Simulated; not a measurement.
# GaFe3: from the listed structure to its properties, part 2 of 2

This session takes GaFe3 and sets out to find the equilibrium cell and see whether it has a gap, which orbitals make up the states near it and how charge is shared.

DFT r2SCAN, scalar-relativistic, plane waves, PAW.

## Step 4: Bands, states and charges

Input file input.yaml:

```yaml
crystal:
  lattice:
    - [3.6407775957, 0.0, 0.0]
    - [0.0, 3.6407775957, 0.0]
    - [0.0, 0.0, 3.6407775957]
  atoms:
    - { symbol: Ga, position: [0.0, 0.0, 0.0], spin: -0.19 }
    - { symbol: Fe, position: [0.0, 0.5, 0.5], spin: 2.85 }
    - { symbol: Fe, position: [0.5, 0.0, 0.5], spin: 2.85 }
    - { symbol: Fe, position: [0.5, 0.5, 0.0], spin: 2.85 }
basis:
  ecutwfc: 500
kpoints:
  mp_grid: { grid: [12, 12, 12] }
  band_path:
    path:
      - [[0.0, 0.0, 0.0], [0.0, 0.5, 0.0], [0.5, 0.5, 0.0], [0.0, 0.0, 0.0], [0.5, 0.5, 0.5], [0.0, 0.5, 0.0]]
      - [[0.5, 0.5, 0.5], [0.5, 0.5, 0.0]]
    npoints: 14
hamiltonian:
  xc: r2scan
scf:
  occupations: { method: gaussian, width: 0.1 }
  n_extra_bands: 10
output:
  forces: true
  stress: true
  eigenvalues: true
  populations: true
  dos: { projected: true, de: 0.02, nscf_kmesh: { grid: [18, 18, 18] } }
  bader: true
  write_density: true
  write_potential: true
  elf: true
  volumetric_format: npy
magnetization:
  spin_polarized: true
checkpoint:
  read: start.run
  write: ck
  compress: false
  write_wavefunctions: false
  write_every: 100000
```

On the command line:

```console
dft run input.yaml --threads 1 --pin off --max-ram 2560MiB --backend cpu --events-out ev --progress --plain --runs-dir out
```

Output:

```text
Warning: the band count 41 (scf.n_extra_bands) hosts the net moment |M| = 8.3600 μB (N_el = 61) but caps the reachable moment at 2·n_bands − N_el = 21.0000 μB, below the 42 bands that the automatic rule leaves for it — a moment growing past the seed, or the majority channel's smearing tail, pins there with fewer empty majority states than that count leaves; raise or omit scf.n_extra_bands unless the cap is intended
Warning: checkpoint.read: spin seed differs: saved 1663c15ec214…, current 1f80c7061f01…; the loaded state replaces the seed-built initial guess (but the starting_ns of a DFT+U solve that opens without the state's occupation matrices), so the run may converge into the producing seed's basin, or, where the symmetry group that follows from this deck's starting moments and starting_ns does not hold the saved magnetisation, lose that magnetisation at its first build. Where atoms have moved since the state was saved, this difference can also decide whether moments are moved with them. A self-consistent run of this deck without the state starts from its starting moments and, under a DFT+U term, its starting_ns
Warning: RAYON_NUM_THREADS=1 ignored (pool sized by the plan → 1); use --threads N
scf.n_extra_bands = 10 over 31 filled bands (N_el = 61.0): the run solves 41 bands
[... 10 set-up lines as earlier in the session ...]
Crystal: 4 atoms, lattice volume = 48.259 Å³
Basis set: ecut = 500 eV, 1237 PW (Γ), exchange–correlation on 108×108×108 points (64 copies of the dense FFT grid, shifted against one another)
Bands: 41, of which v1, the nominal top of the filled ones, is band 31 counted from 1 (30 counted from 0)
[... 1 set-up line as earlier in the session ...]
Space group: Pm-3m (ITA 221), of the structure as read, at distance tolerance 3.6e-5 Å
Magnetic group: BNS 221.92 (UNI 1594), of the structure as read, at distance tolerance 3.6e-5 Å
k-points: 84 of 1728
[... 7 set-up lines as earlier in the session ...]
Initial density: read from a saved state, or passed on in memory by an earlier SCF of this step, an earlier step, the calling program or the single point that the run made first
Stability of the state it starts from, as read at its close in the collinear treatment: not read, because the mixer in use, unlike msr1, does not test its closes by its own steps (another_mixer); its run was given moments
Starting moments: Σ|m| = 8.74 μB on 4 of 4 sites; this step starts from the density that it was given
[... 2 set-up lines as earlier in the session ...]
iter 1 solved again at ethr=1.50e-8 eV; its pass at ethr=3.10e-3 eV (dr2=9.15e-6 eV) is discarded
SCF iter   1: F=—  HF=-17248.453341 eV  |F-HF|=—  |Δ(HF+E_count)|=         —  Δρ=2.54e-7 (↑2.54e-7 ↓1.63e-7)  dr2=6.04e-11  dr2_τ=2.34e-12  dr2_m=4.60e-12  M=7.248 μB ∫|m|=8.391 μB  β_m=1.20  ethr=1.50e-8  ⟨swp⟩=3.9  Hψ=45425  notcnv=0
eigensolver tolerance schedule: the retry pair's looser diagonalisation over-reported the residual by 151449.83 of it (diagonalisation noise at 2.74 of the residual, at the tolerance the schedule requests for it); recorded, not acted on — ethr = c·dr2/N_el stays at c = 1.0e-1
preconditioner: auto → Kerker (q_TF=auto, 2.837 Å⁻¹)  [metal: Δε(μ)=0.012 eV  Ē_g=11.533 eV  σ=0.100 eV  W_gap=0.07  n_scr=18 (ndim 8)  ℏωp=32.5 eV  f_vac=0.000  D(μ)=1.59/eV (n_scr^D=6)]
spin=Collinear: Kerker preconditioning applied to the charge; magnetization (m = ρ↑ − ρ↓) channel mixes plain (no charge-response kernel on spin).
SCF iter   2: F=-17248.453341 eV  HF=-17248.453341 eV  |F-HF|=1.46e-11  |Δ(HF+E_count)|=   5.16e-8  Δρ=2.12e-7 (↑2.12e-7 ↓7.15e-8)  dr2=1.29e-11  dr2_τ=2.20e-12  dr2_m=6.71e-12  M=7.248 μB ∫|m|=8.391 μB  ethr=1.00e-12  ⟨swp⟩=9.6  Hψ=41419  notcnv=0
SCF 1 converged in 2 iterations: F = -17248.453341 eV  dr2 = 1.29e-11
this state was not tested for a lower state beside it, because the mixer in use, unlike msr1, does not test its closes by its own steps (another_mixer; see scf.mixing.algorithm and scf.lower_state_search)
NSCF: frozen V_eff on 86 k-points
NSCF: frozen V_eff on 220 k-points
SCF converged after 2 iterations
Magnetization: 7.2477 μB (34.1239 up, 26.8761 down)
Absolute magnetization: 8.3849 μB (∫|ρ↑−ρ↓|, with the PAW one-centre terms)
Spin contamination: 0.3381 ħ² per cell (⟨S²⟩ above its minimum at these occupations)
Per-site moments (μB) at R_I (Å): [(-0.1703328355191453, 1.0619476422685037), (2.592854388324783, 1.0619476422685037), (2.5928543883247834, 1.0619476422685037), (2.5928543883247817, 1.0619476422685037)]
Free energy (F): -17248.453341 eV
Harris-Foulkes:  -17248.453341 eV  (|F-HF|=1.46e-11)
Internal energy: -17248.445415 eV  (E = F + TS)
E sigma→0 (E₀):  -17248.449378 eV
Entropy (-TS):   -0.007926 eV (-1.981 meV/atom)
Fermi energy:    17.262435 eV
--- Per-component energies (eV) ---
  E_band       = -716.805155
  E_kinetic    = 1165.920261
  E_local      = -7936.162286  (includes V_loc(G=0)·N_el)
  E_nonlocal   = 1094.493296
  E_hartree    = 3435.901913
  E_xc         = -403.149256
  E_vxc        = -565.733636  (∫ρ·V_xc dr)
  E_paw        = -6139.442116  (= ΣΔE_a)
  E_vpaw       = -1386.872339  (= ΣTr[D̂ρ^β])
  E_aug_tail   = 0.000706  (compensation charges beyond the density's cutoff)
  E_vtau       = 39.744650  (kinetic-family band-sum trace: ∫τ·v_τ [+ j·A + Jᵃ·Aᵃ] dr)
  E_ewald      = -8464.486438
  E_core_change = -1.521495  (= ΣΔE_core)
  E_smearing   = -0.007926  (= −TS)
  E_closure    = -0.000000  (closes the sum)
  Σ components = -17248.453341   (vs F -17248.453341, Δ=0.00e0)
--- Forces (eV/Å), atoms counted from 1 ---
  atom   1  Ga     0.00000000    -0.00000000    -0.00000000
  atom   2  Fe    -0.00000000    -0.00000000    -0.00000000
  atom   3  Fe     0.00000000     0.00000000     0.00000000
  atom   4  Fe     0.00000000    -0.00000000     0.00000000
  max |Σ_I F_I| component: 6.10e-29 eV/Å
--- Stress (GPa, compression-positive) ---
       -0.000554      -0.000000       0.000000
        0.000000      -0.000554       0.000000
        0.000000       0.000000      -0.000554
  P = ⅓ Tr σ = -0.0006 GPa (-0.006 kbar)
--- Band table (eV; the first three rows and the last of 168) ---
  k-point 0 ↑: bands = ["-75.0145", "-74.9590", "-74.9590", "-39.8096", "-39.8096", "-39.8096", "-39.7302", "-39.7302", "-39.7302", "-39.4896", "-39.4896", "-39.4896", "2.1030", "2.1030", "2.1480", "2.1480", "2.1480", "6.3183", "11.3394", "12.6535", "12.6535", "12.9069", "12.9069", "12.9069", "14.6388", "14.6388", "14.6388", "15.2464", "15.2464", "15.8968", "16.5209", "16.5209", "16.5209", "17.6172", "17.6172", "17.6172", "22.6925", "24.6086", "24.6086", "28.7366", "28.7366"]
  k-point 1 ↑: bands = ["-75.0136", "-74.9598", "-74.9590", "-39.8078", "-39.8078", "-39.8073", "-39.7308", "-39.7308", "-39.7304", "-39.4924", "-39.4908", "-39.4908", "2.1047", "2.1086", "2.1485", "2.1489", "2.1489", "6.4027", "11.3789", "12.6081", "12.7032", "12.9154", "12.9154", "12.9252", "14.5889", "14.5889", "14.6161", "15.2014", "15.2456", "15.8624", "16.3128", "16.3128", "16.5210", "17.1861", "17.9447", "17.9447", "22.9260", "24.6085", "25.0036", "28.4435", "28.5512"]
  k-point 2 ↑: bands = ["-75.0112", "-74.9622", "-74.9589", "-39.8027", "-39.8027", "-39.8007", "-39.7326", "-39.7326", "-39.7309", "-39.5003", "-39.4942", "-39.4942", "2.1093", "2.1239", "2.1498", "2.1511", "2.1511", "6.6532", "11.4839", "12.4517", "12.8474", "12.9358", "12.9358", "12.9777", "14.4709", "14.4709", "14.5514", "15.0668", "15.2408", "15.7623", "15.9601", "15.9601", "16.2920", "16.5212", "18.6345", "18.6345", "23.2205", "24.6085", "26.1842", "27.8041", "27.8085"]
  k-point 83 ↓: bands = ["-71.0146", "-71.0146", "-71.0146", "-35.9412", "-35.9412", "-35.9412", "-35.8888", "-35.7024", "-35.7024", "-35.7024", "-35.5320", "-35.5320", "2.0766", "2.0766", "2.0766", "2.1980", "2.1980", "10.1884", "14.0620", "14.0620", "14.0620", "14.2548", "14.2548", "14.2548", "16.4388", "16.9362", "16.9362", "16.9362", "18.9722", "18.9722", "18.9722", "19.0334", "19.0334", "19.4820", "19.4820", "19.4820", "21.4517", "23.7089", "23.7089", "23.7089", "36.0574"]
--- Löwdin populations: 4 sites ---
  site symbol       q [e]    m [muB]
     0     Ga     14.0249    -0.4718
     1     Fe     15.4843     2.6244
     2     Fe     15.4843     2.6244
     3     Fe     15.4843     2.6244
  spilling = 0.008559 (of n_electrons = 61.000000)
--- Bader charges: 4 sites ---
  site symbol  charge [e]  shift [e]    m [muB]
     0     Ga     -0.0962     0.0003    -0.3233
     1     Fe      0.0321     0.0001     2.5237
     2     Fe      0.0321     0.0001     2.5237
     3     Fe      0.0321     0.0001     2.5237
  estimated error of the sums over rays = 2.1e-4 e
```

Wall time 4 min (1 thread of Intel Xeon at 2.50GHz (Skylake/Cascade Lake), shared host); peak memory 0.78 GiB.

start.run is the saved state of the run that this one goes on from.

Per atom:

| atom | moment in the atom's sphere (μB) | Löwdin electrons | Bader charge (e) | Bader volume (Å³) |
| --- | --- | --- | --- | --- |
| Ga1 | -0.17 | 14.02 | -0.10 | 13.0 |
| Fe2 | 2.59 | 15.48 | +0.03 | 11.8 |
| Fe3 | 2.59 | 15.48 | +0.03 | 11.8 |
| Fe4 | 2.59 | 15.48 | +0.03 | 11.8 |

The Löwdin counts miss 0.52 of the 61 electrons, which the atomic orbitals do not span, so they are no charges.

From bands.tsv, the levels nearest the Fermi level at the path's corners, in eV from the Fermi level:

| point | band 25 dn | band 34 up | band 26 dn | band 27 dn | band 35 up | band 28 dn | band 36 up | band 29 dn |
| --- | --- | --- | --- | --- | --- | --- | --- | --- |
| Γ | 0.01 | 0.35 | 0.01 | 0.01 | 0.35 | 1.23 | 0.35 | 1.23 |
| X | -0.74 | -0.74 | -0.74 | 0.24 | 4.82 | 0.76 | 4.82 | 0.94 |
| M | -1.08 | -1.67 | -0.51 | -0.51 | 0.18 | 0.68 | 0.18 | 1.07 |
| Γ | 0.01 | 0.35 | 0.01 | 0.01 | 0.35 | 1.23 | 0.35 | 1.23 |
| R | -0.82 | -1.09 | -0.33 | -0.33 | -1.09 | -0.33 | -0.34 | 1.71 |
| X | -0.74 | -0.74 | -0.74 | 0.24 | 4.82 | 0.76 | 4.82 | 0.94 |
| R | -0.82 | -1.09 | -0.33 | -0.33 | -1.09 | -0.33 | -0.34 | 1.71 |
| M | -1.08 | -1.67 | -0.51 | -0.51 | 0.18 | 0.68 | 0.18 | 1.07 |

Counts of states by energy window (eV from the Fermi level), total and by projection:

| from | to | total | Ga 4p | Fe 4s | Fe 3d |
| --- | --- | --- | --- | --- | --- |
| -8 | -7 | 0.52 | 0.05 | 0.04 | 0.14 |
| -7 | -6 | 0.44 | 0.18 | 0.14 | 0.08 |
| -6 | -5 | 1.67 | 0.48 | 0.32 | 0.75 |
| -5 | -4 | 3.51 | 0.50 | 0.24 | 2.65 |
| -4 | -3 | 4.53 | 0.33 | 0.15 | 3.94 |
| -3 | -2 | 7.08 | 0.51 | 0.26 | 6.17 |
| -2 | -1 | 4.72 | 0.15 | 0.21 | 4.09 |
| -1 | 0 | 3.05 | 0.23 | 0.06 | 2.55 |
| 0 | 1 | 1.88 | 0.28 | 0.09 | 1.42 |
| 1 | 2 | 4.49 | 0.28 | 0.13 | 3.89 |
| 2 | 3 | 2.78 | 0.27 | 0.09 | 2.24 |
| 3 | 4 | 1.53 | 0.43 | 0.12 | 0.79 |
| 4 | 5 | 0.96 | 0.32 | 0.17 | 0.27 |
| 5 | 6 | 0.98 | 0.25 | 0.29 | 0.19 |

A further 35 or so states lie below the table's range.

Density in a lattice plane of the grid's cell (edges 3.64 and 3.64 Å, at 0.000 of the third edge), which holds Ga and Fe.

Ten even steps from ' ' (0.19 e/Å³) to '@' (52.44 e/Å³):
```
**++::..                                  ..::++
::....                                      ....
                                                
                                                
                                                
                                                
                      ......                    
                    ..::::::..                  
                  ..::======::..                
                  ..--++++++--..                
                  ..::======::..                
                    ..::::::..                  
                      ......                    
                                                
                                                
                                                
                                                
::....                                      ....
**++::..                                  ..::++
@@##--..                                  ..--##
```
Columns run along the first of these edges and rows up along the second, over one cell in 24 and 20 even steps from the bottom left corner. Atoms in the plane (fractional): Ga at (0.00, 0.00), Fe at (0.50, 0.50).

ELF in the same plane.

Values, 12 rows by 12 columns:
```
0.04 0.06 0.19 0.28 0.36 0.33 0.30 0.33 0.36 0.28 0.19 0.06
0.14 0.19 0.27 0.32 0.32 0.23 0.20 0.23 0.32 0.32 0.27 0.19
0.26 0.28 0.32 0.29 0.17 0.14 0.16 0.14 0.17 0.29 0.32 0.28
0.35 0.36 0.32 0.17 0.17 0.33 0.42 0.33 0.17 0.17 0.32 0.36
0.36 0.33 0.23 0.14 0.33 0.63 0.75 0.63 0.33 0.14 0.23 0.33
0.33 0.30 0.20 0.16 0.42 0.75 0.87 0.75 0.42 0.16 0.20 0.30
0.36 0.33 0.23 0.14 0.33 0.63 0.75 0.63 0.33 0.14 0.23 0.33
0.35 0.36 0.32 0.17 0.17 0.33 0.42 0.33 0.17 0.17 0.32 0.36
0.26 0.28 0.32 0.29 0.17 0.14 0.16 0.14 0.17 0.29 0.32 0.28
0.14 0.19 0.27 0.32 0.32 0.23 0.20 0.23 0.32 0.32 0.27 0.19
0.04 0.06 0.19 0.28 0.36 0.33 0.30 0.33 0.36 0.28 0.19 0.06
0.45 0.04 0.14 0.26 0.35 0.36 0.33 0.36 0.35 0.26 0.14 0.04
```
Columns run along the first of these edges and rows up along the second, over one cell in 12 and 12 even steps from the bottom left corner. Atoms in the plane (fractional): Ga at (0.00, 0.00), Fe at (0.50, 0.50).

Both are smooth fields of the valence electrons: close to the nuclei they are not physical.

Spin density (up less down) in a lattice plane of the grid's cell (edges 3.64 and 3.64 Å, at 0.000 of the third edge), which holds Ga and Fe.

Ten even steps from ' ' (-0.03 e/Å³) to '@' (6.07 e/Å³):
```
                                                
                                                
                                                
                                                
                                                
                                                
                    ....::....                  
                  ..--======--..                
                ..::==##%%##==::..              
                ..--++%%@@%%++--..              
                ..::==##%%##==::..              
                  ..--======--..                
                    ....::....                  
                                                
                                                
                                                
                                                
                                                
                                                
                                                
```
Columns run along the first of these edges and rows up along the second, over one cell in 24 and 20 even steps from the bottom left corner. Atoms in the plane (fractional): Ga at (0.00, 0.00), Fe at (0.50, 0.50).

Maxima of ELF outside the ion cores: 0.48 beside Ga, off the lines to its neighbours, 1.3 Å from Ga.

## Step 5: Variant: xc rpbe, occupations.method tetrahedron, accuracy medium, ecutwfc left out, width left out

Input file input.yaml:

```yaml
crystal:
  lattice:
    - [3.6407775957, 0.0, 0.0]
    - [0.0, 3.6407775957, 0.0]
    - [0.0, 0.0, 3.6407775957]
  atoms:
    - { symbol: Ga, position: [0.0, 0.0, 0.0], spin: -0.19 }
    - { symbol: Fe, position: [0.0, 0.5, 0.5], spin: 2.85 }
    - { symbol: Fe, position: [0.5, 0.0, 0.5], spin: 2.85 }
    - { symbol: Fe, position: [0.5, 0.5, 0.0], spin: 2.85 }
kpoints:
  mp_grid: { grid: [12, 12, 12] }
hamiltonian:
  xc: rpbe
scf:
  occupations: { method: tetrahedron }
output:
  forces: true
  eigenvalues: true
  stress: true
magnetization:
  spin_polarized: true
accuracy: medium
```

On the command line:

```console
dft run input.yaml --threads 1 --pin off --max-ram 2560MiB --backend cpu --events-out ev --progress --plain --runs-dir out
```

Output, cut to the lines that bear on the results:

```text
Warning: output.forces, output.stress, relax.cell or npt_langevin: where a Kohn–Sham band that disperses or a degenerate level is filled in part under the method tetrahedron, the forces or the stress that this run publishes need not agree with its energy (scf.occupations.method in the [...]
Warning: RAYON_NUM_THREADS=1 ignored (pool sized by the plan → 1); use --threads N
[...]
[... 1 set-up line as earlier in the session ...]
Pseudopotential: Ga, paw, valence charge 13, recommended cutoff 420 eV (normal), Ga.paw
Pseudopotential: Fe, paw, valence charge 16, recommended cutoff 420 eV (normal), Fe.paw
Functional definition: RPBE
[...]
Crystal: 4 atoms, lattice volume = 48.259 Å³
Basis set: ecut = 420 eV, 949 PW (Γ), exchange–correlation on 50×50×50 points (8 copies of the dense FFT grid, shifted against one another)
Bands: 42, of which v1, the nominal top of the filled ones, is band 31 counted from 1 (30 counted from 0)
[... 2 set-up lines as earlier in the session ...]
[...]
Magnetization: 6.9749 μB (33.9874 up, 27.0126 down)
Absolute magnetization: 7.5518 μB (∫|ρ↑−ρ↓|, with the PAW one-centre terms)
Spin contamination: 0.1587 ħ² per cell (⟨S²⟩ above its minimum at these occupations)
Per-site moments (μB) at R_I (Å): [(-0.11201325790107004, 1.0619476422685037), (2.401498203065355, 1.0619476422685037), (2.4014982030653584, 1.0619476422685037), (2.4014982030653584, 1.0619476422685037)]
Free energy (F): -17244.879918 eV
[...]
E sigma→0 (E₀):  -17244.879918 eV
Entropy (-TS):   -0.000068 eV (-0.017 meV/atom)
Fermi energy:    17.315340 eV
[...]
--- Forces (eV/Å), atoms counted from 1 ---
  atom   1  Ga    -0.00000000     0.00000000     0.00000000
  atom   2  Fe     0.00000000    -0.00000000     0.00000000
  atom   3  Fe     0.00000000    -0.00000000    -0.00000000
  atom   4  Fe     0.00000000     0.00000000     0.00000000
[...]
--- Stress (GPa, compression-positive) ---
        7.199568      -0.000000       0.000000
        0.000000       7.199568       0.000000
        0.000000       0.000000       7.199568
  P = ⅓ Tr σ = 7.1996 GPa (71.996 kbar)
--- Band table (eV; the first three rows and the last of 168) ---
[...]
```

Wall time 70 s (1 thread of Intel Xeon at 2.50GHz (Skylake/Cascade Lake), shared host); peak memory 0.57 GiB.

| run | ending | energy change | pressure (GPa) | gap (eV) | abs. moment (μB) | force (eV/Å) | cycles | time |
| --- | --- | --- | --- | --- | --- | --- | --- | --- |
| step 4 | converged | - | 0.0 | 0.00 | 8.38 | 0.00 | - | 4 min |
| variant | converged | not comparable | 7.2 | 0.00 | 7.55 | 0.00 | 15 | 70 s |

A change of functional puts the total energy on another scale; the pressure goes from 0.0 to 7.2 GPa and the absolute moment goes from 8.38 to 7.55 μB. The smearing, accuracy level and cutoff changed too.

## Step 6: Summary of results

This closing draws on all 2 parts. Changes of volume or cell count from the first structure of part 1.

```
                                                                                                                    quantity                                                                                            value
                                                                                                                relaxed cell                        a = 3.641 Å, b = 3.641 Å, c = 3.641 Å, α = 90.00°, β = 90.00°, γ = 90.00°
                                                                                                        space group (0.01 Å)                                                                                  Pm-3m (No. 221)
                                                                                                                      volume                                                                                    12.06 Å³/atom
                                                     formation energy (elements from runs with the same settings, not shown)                                                                                    -0.13 eV/atom
                                                                                                                total moment                                                                                     7.25 μB/cell
                                                                                                                         gap                                                                                     none (metal)
                                                                                                   states at the Fermi level                                                                             1.45 per eV per cell
                                                                                                               Bader charges                                                                             Ga -0.10, Fe +0.03 e
step 5, run with xc rpbe, occupations.method tetrahedron, accuracy medium, ecutwfc left out, width left out (against step 4)  converged; the pressure goes from 0.0 to 7.2 GPa; the absolute moment goes from 8.38 to 7.55 μB
```

The relaxed volume is 4.8 % smaller than at the start. That is more than thermal expansion of the reported cell explains. There is no gap at this level. Of the projected weight within 0.25 eV of the Fermi level, the largest part is Fe 3d (80 %). Bader charges reach 0.1 e, so charge transfer in this metal is small. Other magnetic orders or occupations could lie lower; they were not searched in full.
